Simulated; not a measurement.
# BaTiO3: one crystal by all-electron and frozen-core methods, part 2 of 2

Does the method matter for BaTiO3? The same cell, functional and mesh are run with LAPW, all electrons, frozen-core PAW and datasets made for this crystal.

DFT PBE; a database cell (COD). «Crystal datasets» are all-electron PAW datasets made for this crystal. Earlier steps stand in the parts before.

### 4 Datasets made for this crystal

Input file input.yaml:

```yaml
crystal:
  lattice:
    - [3.9998, 0.0, 0.0]
    - [0.0, 3.9998, 0.0]
    - [0.0, 0.0, 4.018]
  atoms:
    - { symbol: Ba, position: [0.0, 0.0, 0.0] }
    - { symbol: Ti, position: [0.5, 0.5, 0.482] }
    - { symbol: O, position: [0.5, 0.5, 0.016] }
    - { symbol: O, position: [0.5, 0.0, 0.515] }
    - { symbol: O, position: [0.0, 0.5, 0.515] }
kpoints:
  mp_grid: { grid: [7, 7, 7] }
  band_path:
    path:
      - [0.0, 0.0, 0.0]
      - [0.0, 0.5, 0.0]
      - [0.5, 0.5, 0.0]
      - [0.0, 0.0, 0.0]
      - [0.0, 0.0, 0.5]
      - [0.0, 0.5, 0.5]
      - [0.5, 0.5, 0.5]
      - [0.0, 0.0, 0.5]
      - [0.0, 0.5, 0.0]
    npoints: 8
scf:
  occupations: { method: fermi_dirac, width: 0.03 }
hamiltonian:
  xc: pbe
  pseudopotentials: { kind: all_electron, datasets: crystal }
output:
  forces: true
  stress: true
  eigenvalues: true
  efg: { contact_densities: true }
```

The program printed:

```text
hamiltonian.pseudopotentials.datasets: crystal makes datasets for this crystal and solves the spheres of its atoms anew in each pass: cutoff 580.0 eV, the density's 2320.0 eV; for an error of 0.50 meV an atom under PBE, 2.5 meV for the cell; an energy difference from a run of another recipe may be off by several times the error for the cell, under r2SCAN by more, where some 0.1 meV an atom stays at smaller errors; O in spheres of 0.868 Å, 6 of its electrons in bands; Ti in spheres of 1.000 Å, 12 of its electrons in bands; Ba in spheres of 1.376 Å, 10 of its electrons in bands
Ba: output.efg is read without spin–orbit coupling, which moves field gradients at and beside such atoms by some per cent and up to a factor of two; PAW files take it under magnetization.noncollinear and magnetization.spin_orbit
Engine: dft
Pseudopotentials: kind: all_electron
Pseudopotential: Ba, paw, valence charge 10, recommended cutoff 580 eV (normal), Koelling and Harmon's equation, gaussian nucleus
Pseudopotential: Ti, paw, valence charge 12, recommended cutoff 580 eV (normal), Koelling and Harmon's equation, gaussian nucleus
Pseudopotential: O, paw, valence charge 6, recommended cutoff 580 eV (normal), Koelling and Harmon's equation, gaussian nucleus
Functional definition: PBE
  parameter kappa = 0.804
  parameter beta = 0.06672455060314922
  exchange = pbe_x(kappa = kappa, mu = beta*pi^2/3)
  correlation = pbe_c(beta = beta)
Crystal: 5 atoms, lattice volume = 64.282 Å³
Basis set: ecut = 580 eV, 2039 PW (Γ), exchange–correlation on 64×64×64 points (8 copies of the dense FFT grid, shifted against one another)
Bands: 25, of which v1, the nominal top of the filled ones, is band 20 counted from 1 (19 counted from 0)
Symmetry: 8 space group operations
Space group: P4mm (ITA 99), of the structure as read, at distance tolerance 4.0e-5 Å
k-points: 40 of 343 (time reversal used)
Non-local potential: Ba, projectors of the file, l = 0: 2, l = 1: 2, l = 2: 2, l = 3: 2
Non-local potential: Ti, projectors of the file, l = 0: 2, l = 1: 2, l = 2: 2
Non-local potential: O, projectors of the file, l = 0: 1, l = 1: 2
PAW form: soft (Blöchl's): semilocal exchange-correlation on the pseudo side does not see the compensation charge
PAW one-centre angular grid: Ba, 194 points (default); XC on its mesh's 1851 points in the sphere
PAW one-centre angular grid: Ti, 590 points (default); XC on its mesh's 1845 points in the sphere
PAW one-centre angular grid: O, 110 points (default); XC on its mesh's 1897 points in the sphere
Initial density: superposition of atomic densities (neutral atoms: chi_scale 0, normalization atom)
Initial wavefunctions: pseudopotential atomic-orbital guess
Functional: x = pbe(κ = 0.804, μ = 0.2195149727645171), c = pbe(β = 0.06672455060314922)
iter 1 solved again at ethr=6.83e-2 eV; its pass at ethr=1.00e-1 eV (dr2=2.73e1 eV) is discarded
SCF iter   1: F=—  HF=-250765.036529 eV  |F-HF|=—  |Δ(HF+E_count)|=         —  Δρ=2.04e-1  dr2=2.73e1  ethr=6.83e-2  ⟨swp⟩=2.3  Hψ=4948  notcnv=0
preconditioner: auto → Resta (q_TF=auto, 2.521 Å⁻¹)  ε∞=3.5  [insulator: Δε(μ)=6.145 eV  Ē_g=18.062 eV  σ=0.030 eV  W_gap=1.00  n_scr=18 (ndim 8)  ℏωp=28.5 eV  f_vac=0.000  D(μ)=0.00/eV (n_scr^D=0)  ε∞_Penn≈3.5]
SCF iter   2: F=—  HF=-250759.476592 eV  |F-HF|=—  |Δ(HF+E_count)|=    5.56e0  Δρ=1.08e-1  dr2=4.96e0  ethr=6.82e-2  ⟨swp⟩=4.1  Hψ=2691  notcnv=0  defer=5
SCF iter   3: F=—  HF=-250758.899717 eV  |F-HF|=—  |Δ(HF+E_count)|=   5.77e-1  Δρ=3.08e-2  dr2=6.28e-1  ethr=1.24e-2  ⟨swp⟩=3.2  Hψ=2349  notcnv=0  defer=6
SCF iter   4: F=—  HF=-250758.918387 eV  |F-HF|=—  |Δ(HF+E_count)|=   1.87e-2  Δρ=3.20e-2  dr2=7.07e-1  ethr=1.57e-3  ⟨swp⟩=4.7  Hψ=2710  notcnv=0  defer=4
SCF iter   5: F=—  HF=-250758.846219 eV  |F-HF|=—  |Δ(HF+E_count)|=   7.22e-2  Δρ=1.57e-2  dr2=1.90e-1  ethr=1.57e-3  ⟨swp⟩=2.1  Hψ=2008  notcnv=0  defer=3
iter 6 solved again at ethr=1.74e-5 eV; its pass at ethr=4.75e-4 eV (dr2=6.95e-3 eV) is discarded
SCF iter   6: F=—  HF=-250758.820114 eV  |F-HF|=—  |Δ(HF+E_count)|=   2.61e-2  Δρ=3.41e-3  dr2=6.72e-3  ethr=1.74e-5  ⟨swp⟩=4.4  Hψ=4847  notcnv=0  defer=7
SCF iter   7: F=—  HF=-250758.820174 eV  |F-HF|=—  |Δ(HF+E_count)|=   5.94e-5  Δρ=3.02e-3  dr2=5.29e-3  ethr=1.68e-5  ⟨swp⟩=4.0  Hψ=2654  notcnv=0  defer=2
SCF iter   8: F=—  HF=-250758.819331 eV  |F-HF|=—  |Δ(HF+E_count)|=   8.43e-4  Δρ=1.12e-3  dr2=7.83e-4  ethr=1.32e-5  ⟨swp⟩=2.6  Hψ=1912  notcnv=0
SCF iter   9: F=—  HF=-250758.819252 eV  |F-HF|=—  |Δ(HF+E_count)|=   7.89e-5  Δρ=2.12e-4  dr2=3.40e-5  ethr=1.96e-6  ⟨swp⟩=3.2  Hψ=2446  notcnv=0
SCF iter  10: F=—  HF=-250758.819171 eV  |F-HF|=—  |Δ(HF+E_count)|=   8.06e-5  Δρ=8.25e-5  dr2=5.92e-6  ethr=8.50e-8  ⟨swp⟩=4.0  Hψ=2405  notcnv=0
SCF iter  11: F=—  HF=-250758.819171 eV  |F-HF|=—  |Δ(HF+E_count)|=   5.36e-8  Δρ=5.75e-5  dr2=2.88e-6  ethr=1.48e-8  ⟨swp⟩=2.0  Hψ=1804  notcnv=0
SCF iter  12: F=-250758.819171 eV  HF=-250758.819171 eV  |F-HF|=4.57e-8  |Δ(HF+E_count)|=   3.93e-7  Δρ=8.67e-6  dr2=5.74e-8  ethr=7.21e-9  ⟨swp⟩=2.1  Hψ=1809  notcnv=0
SCF 1 converged in 12 iterations: F = -250758.819169 eV  dr2 = 5.74e-8
  Residual-converged pass: ⟨swp⟩=5.1  Hψ=3867  notcnv=0  max |occ|·‖R‖ = 6.1e-6 eV (tolerance 6.7e-6 eV)  dr2=5.38e-8  dr2_onsite=1.37e-8  max |Δocc| = 3.4e-18
NSCF: frozen V_eff on 65 k-points
SCF converged after 12 iterations
Free energy (F): -250758.819169 eV
Harris-Foulkes:  -250758.819169 eV  (|F-HF|=4.57e-8)
Internal energy: -250758.819169 eV  (E = F + TS)
E sigma→0 (E₀):  -250758.819169 eV
Past the cutoff: the bands carry plane waves up to 1.75 times it, of which those up to 1.5 times it add -0.000102 eV an atom, each by itself; the spheres take 0.000140 eV an atom off the energy for waves past 1.75 times it
By the cutoff:   a pressure is off by up to 0.006 GPa (1.2 times the spheres' own share and the shells' term, over an atom's volume, and 0.004 GPa: a bound that held against runs at twice the plane waves)
Past the cutoffs: a stress includes 0.0011 GPa for waves and charges beyond them, in addition to the slope of what the spheres take
In the spheres:  the bands' charges fall short by 2.7e-6 e at most (sound up to 1e-3)
Fermi energy:    13.172064 eV
--- Per-component energies (eV) ---
  The terms above E_closure are by the made datasets' own strengths, without shells solved beside the bands.
--- Forces (eV/Å), atoms counted from 1 ---
  atom   1  Ba    -0.00000000     0.00000000    -0.09441587
  atom   2  Ti     0.00000000     0.00000000     0.03532850
  atom   3  O      0.00000000     0.00000000     0.35179374
  atom   4  O     -0.00000000    -0.00000000    -0.14638122
  atom   5  O     -0.00000000    -0.00000000    -0.14638122
  max |Σ_I F_I| component: 5.61e-5 eV/Å
--- Stress (GPa, compression-positive) ---
        2.175485       0.000000       0.000000
        0.000000       2.175485       0.000000
        0.000000       0.000000       3.641808
  P = ⅓ Tr σ = 2.6643 GPa (26.643 kbar)
--- PAW observables at the nuclei: V_zz in 10²¹ V/m², potentials from the cell's mean, atoms counted from 1 ---
  atom   1  Ba V_zz =    -0.454539   η = 0.0000   by run symmetry: allowed
            electrostatic potential = -9627.782715 V   contact ρ = 2065097.302277 e/Å³
  atom   2  Ti V_zz =    -0.157491   η = 0.0000   by run symmetry: allowed
            electrostatic potential = -2529.937274 V   contact ρ = 56838.604050 e/Å³
  atom   3  O  V_zz =    +1.652284   η = 0.0000   by run symmetry: allowed
            electrostatic potential = -627.989026 V   contact ρ = 2158.179067 e/Å³
  atom   4  O  V_zz =    +2.718981   η = 0.0333   by run symmetry: allowed
            electrostatic potential = -628.103713 V   contact ρ = 2157.904155 e/Å³
  atom   5  O  V_zz =    +2.718981   η = 0.0333   by run symmetry: allowed
            electrostatic potential = -628.103713 V   contact ρ = 2157.904156 e/Å³
--- Band table (eV; the first three rows and the last of 40) ---
  k-point 0: bands = ["-44.2358", "-20.5030", "-20.4597", "-20.4597", "-12.4411", "-4.6225", "-3.9909", "-3.9029", "2.3665", "2.3665", "2.3714", "9.9507", "9.9595", "9.9595", "10.9619", "10.9619", "11.0972", "11.9388", "11.9704", "11.9704", "14.0997", "14.3901"]
  k-point 1: bands = ["-44.2357", "-20.5126", "-20.4594", "-20.4594", "-12.4195", "-4.6203", "-3.9901", "-3.8969", "2.3959", "2.3959", "2.4527", "9.6044", "9.9001", "9.9001", "10.7657", "10.7657", "10.9366", "11.5305", "11.8934", "11.8934", "14.1232", "14.7082"]
  k-point 2: bands = ["-44.2353", "-20.5341", "-20.4585", "-20.4585", "-12.3702", "-4.6892", "-3.9012", "-3.8835", "2.4641", "2.4641", "2.6332", "8.8585", "9.7179", "9.7179", "10.4614", "10.4614", "10.6150", "10.8521", "11.7313", "11.7313", "14.1771", "15.3481"]
  k-point 39: bands = ["-44.2330", "-20.5456", "-20.5044", "-20.5043", "-12.1877", "-3.8725", "-3.7419", "-3.7015", "1.7142", "1.7305", "1.8376", "7.9171", "8.5378", "8.5874", "9.6806", "9.8500", "9.8853", "12.0199", "12.0500", "12.1681", "16.3663", "16.3788"]
```

It took 58 s on 2 threads, shared host.

Read from it: pressure 2.66 GPa; gap 1.83 eV, indirect from A to Γ; largest force 0.352 eV/Å; Vzz Ba1 -0.45 (η = 0.00), Ti2 -0.16 (η = 0.00), O3 1.65 (η = 0.00), O4 2.72 (η = 0.03) (10²¹ V/m²).

```csv
atom,contact density (e/Å³)
Ba1,2065097
Ti2,56838.6
O3,2158.179
O4,2157.904
```

### 5 Comparison

Highest filled and lowest empty level at the labelled points (eV from each run's valence-band top):

```csv
point,LAPW top,LAPW bottom,PAW top,PAW bottom,crystal datasets top,crystal datasets bottom
Γ,-0.30,1.83,-0.30,1.84,-0.30,1.83
X,-0.85,2.23,-0.85,2.24,-0.85,2.23
M,-0.05,3.59,-0.05,3.60,-0.05,3.59
Γ,-0.30,1.83,-0.30,1.84,-0.30,1.83
Z,-0.67,1.96,-0.67,1.97,-0.67,1.96
R,-0.16,3.56,-0.16,3.56,-0.16,3.56
A,0.00,4.20,0.00,4.20,0.00,4.20
Z,-0.67,1.96,-0.67,1.97,-0.67,1.96
X,-0.85,2.23,-0.85,2.24,-0.85,2.23
```

| method | pressure (GPa) | gap (eV) | largest force (eV/Å) | Vzz Ba1 (10²¹ V/m²) | Vzz Ti2 (10²¹ V/m²) | Vzz O3 (10²¹ V/m²) | SCF cycles, all passes |
| --- | --- | --- | --- | --- | --- | --- | --- |
| LAPW | 2.66 | 1.83 | 0.353 | – | – | – | 10 |
| PAW | 2.66 | 1.84 | 0.351 | -0.46 | -0.12 | 1.73 | 6 |
| crystal datasets | 2.66 | 1.83 | 0.352 | -0.45 | -0.16 | 1.65 | 12 |

### 6 Outcome

The summary covers parts 1 to 2.

```
           quantity                                               value
           pressure      LAPW 2.66, PAW 2.66, crystal datasets 2.66 GPa
         gap (LAPW)                       1.83 eV, indirect from A to Γ
      largest force  LAPW 0.353, PAW 0.351, crystal datasets 0.352 eV/Å
Bader charges (PAW)          Ba1 +1.53, Ti2 +2.21, O3 -1.23, O4 -1.26 e
```

At this geometry the cell is under compression of 2.7 GPa, so it would expand if let go. The gap is 1.83 eV, indirect from A to Γ. The top eV of the valence band is mostly O 2p (95 % of the projected weight). The projection holds only the free atom's occupied shells (Ba 5p, Ti 3d, O 2s, O 2p in this range). The field gradient at O4, the largest by crystal datasets, is 2.81 by PAW and 2.72 by crystal datasets (10²¹ V/m²), within 5 %. Spin–orbit coupling is left out, which moves gradients at and beside heavy atoms by some per cent and at worst by a factor of two. PAW lies less than 0.01 GPa from LAPW in pressure and less than 0.01 eV in the gap. The forces differ by at most 2 meV/Å in a component, on a largest force of 0.353 eV/Å. The price, with the outputs that each input asks for: 89 s for LAPW against 37 s for PAW, about 2.4 to one.

The gaps are Kohn-Sham values of a semilocal functional, not quasiparticle or optical gaps. Such gaps usually fall short of the measured ones.
